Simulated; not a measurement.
# La3Pb (Pm-3m): test of the smearing width, by script

How much does the smearing width move the energy of La3Pb (Pm-3m)? The task is a test of the smearing width, for La3Pb (Pm-3m).

All numbers are computed with the Python package of the program. Level of theory: DFT LDA, plane waves, PAW.

## Step 1: The system

Symmetry: Pm-3m, No. 221, cubic system. Conventional cell: a = 5.073 Å, b = 5.073 Å, c = 5.073 Å, α = 90.00°, β = 90.00°, γ = 90.00°. La (site symmetry 4/mmm) has 8 La at 3.59 Å and 4 Pb at 3.59 Å as nearest neighbours. Pb (site symmetry m-3m) has 12 La at 3.59 Å as nearest neighbours.

Input file la3pb.extxyz:

```xyz
4
Lattice="5.07332315 0.0 0.0 0.0 5.07332315 0.0 0.0 0.0 5.07332315" Properties=species:S:1:pos:R:3 pbc="T T T"
La    2.53666157    2.53666157    0.00000000
La    2.53666157    0.00000000    2.53666157
La    0.00000000    2.53666157    2.53666157
Pb    0.00000000    0.00000000    0.00000000
```

## Step 2: The code

smear_la3pb.py

```python
"""How the energy of La3Pb depends on the smearing."""

import argparse

import dft as az
import matplotlib.pyplot as plt

parser = argparse.ArgumentParser(description="How the energy of La3Pb depends on the smearing.")
parser.add_argument("--functional", default="lda", help="exchange-correlation functional")
parser.add_argument("--k-spacing", type=float, required=True, help="k-point sampling")
args = parser.parse_args()


def main() -> None:
    structure = az.Crystal.from_extxyz("la3pb.extxyz")

    calc = (
        structure.calculation()
        .functional(args.functional)
        .kpoints(spacing=args.k_spacing)
    )

    rows = []
    for value in [0.25, 0.15, 0.1, 0.05, 0.025]:
        r = calc.occupations("gaussian", width=value).run().report
        rows.append((value, r["free_energy_ev"] / len(r["lattice"]["sites"]), r["n_iterations"], r["n_kpoints"]))

    print("  width (eV)   F/atom (eV)    iterations      k-points")
    for row in rows:
        print(f"{str(row[0]):>12s}  {row[1]:12.5f}  {row[2]:12d}  {row[3]:12d}")

    # differences from the last row
    for row in rows[:-1]:
        shift = 1000 * (row[1] - rows[-1][1])
        print(f"{row[0]}: {shift:+.2f} meV/atom" + ("  (within 1 meV)" if abs(shift) < 1 else ""))
    plt.figure(figsize=(4.5, 3))
    plt.plot([str(row[0]) for row in rows], [1000 * (row[1] - rows[-1][1]) for row in rows], "o-")
    plt.xlabel("width (eV)")
    plt.ylabel("F - F(last) (meV/atom)")
    plt.tight_layout()
    plt.savefig("smear.png", dpi=100)


if __name__ == "__main__":
    main()
```

## Step 3: The calls as engine input

The engine receives this input (first run):

```yaml
crystal:
  lattice:
    - [5.07332315, 0.0, 0.0]
    - [0.0, 5.07332315, 0.0]
    - [0.0, 0.0, 5.07332315]
  atoms:
    - { symbol: La, position: [0.4999999990144527, 0.4999999990144527, 0.0] }
    - { symbol: La, position: [0.4999999990144527, 0.0, 0.4999999990144527] }
    - { symbol: La, position: [0.0, 0.4999999990144527, 0.4999999990144527] }
    - { symbol: Pb, position: [0.0, 0.0, 0.0] }
kpoints:
  mp_grid:
    kspacing: 0.26
hamiltonian:
  xc: lda
scf:
  occupations:
    method: gaussian
    width: 0.25
```

## Step 4: Launch

On the command line:

```bash
> python smear_la3pb.py --k-spacing 0.26
```

Log:

```text
DeckWarning: basis.ecutwfc = 420 eV, auto-derived from the records' recommended cutoffs: set by La (normal level)
  width (eV)   F/atom (eV)    iterations      k-points
        0.25   -7458.12505             6            10
        0.15   -7458.10829             6            10
         0.1   -7458.10159             6            10
        0.05   -7458.09610             6            10
       0.025   -7458.09404             7            10
0.25: -31.01 meV/atom
0.15: -14.25 meV/atom
0.1: -7.55 meV/atom
0.05: -2.06 meV/atom
```

(Warnings from the package without file and line.)

Run time: 11 s. Hardware: 1 thread of Intel Xeon Platinum 8375C at 2.90GHz (Ice Lake), shared host; peak memory 0.5 GiB.

## Step 5: What changed from run to run

The engine's inputs for some of the other runs:

Run 2, against run 1:

```diff
@@ -19 +19 @@
-    width: 0.25
+    width: 0.15
```

Run 3, against run 1:

```diff
@@ -19 +19 @@
-    width: 0.25
+    width: 0.1
```

Run 5, against run 1:

```diff
@@ -19 +19 @@
-    width: 0.25
+    width: 0.025
```

Lines on the test bed's own set-up are left out of the output.

## Step 6: The runs side by side

From the records of these 5 runs:

```csv
run,width (eV),energy from run 5 (meV/atom),the same at zero width (meV/atom),SCF cycles,CPU time (s)
1,0.25,-31.01,-8.12,6,1.9
2,0.15,-14.25,-4.22,6,1.7
3,0.1,-7.55,-2.26,6,1.7
4,0.05,-2.06,-0.57,6,1.7
5,0.025,0.00,0.00,7,1.8
```

Energies are free energies F = E - TS of the smeared occupations. 

## Step 7: What came out

| quantity | value |
| --- | --- |
| runs compared | 5 |
| last run but one, from the last | -2.06 meV/atom |
| within 5 meV/atom of the last run from | 0.05 |

In words: Going from 0.025 to 0.25 eV changes F by -31.0 meV an atom. Reading the output:
- The free energy holds a sizeable smearing term, which stands for no physical temperature.
- The narrowest width needs the finest mesh, so the last row is no converged reference.
- Spin-orbit coupling, which matters for elements this heavy, is left out.
- This cell is a computed structure, which may not be the phase found in nature.
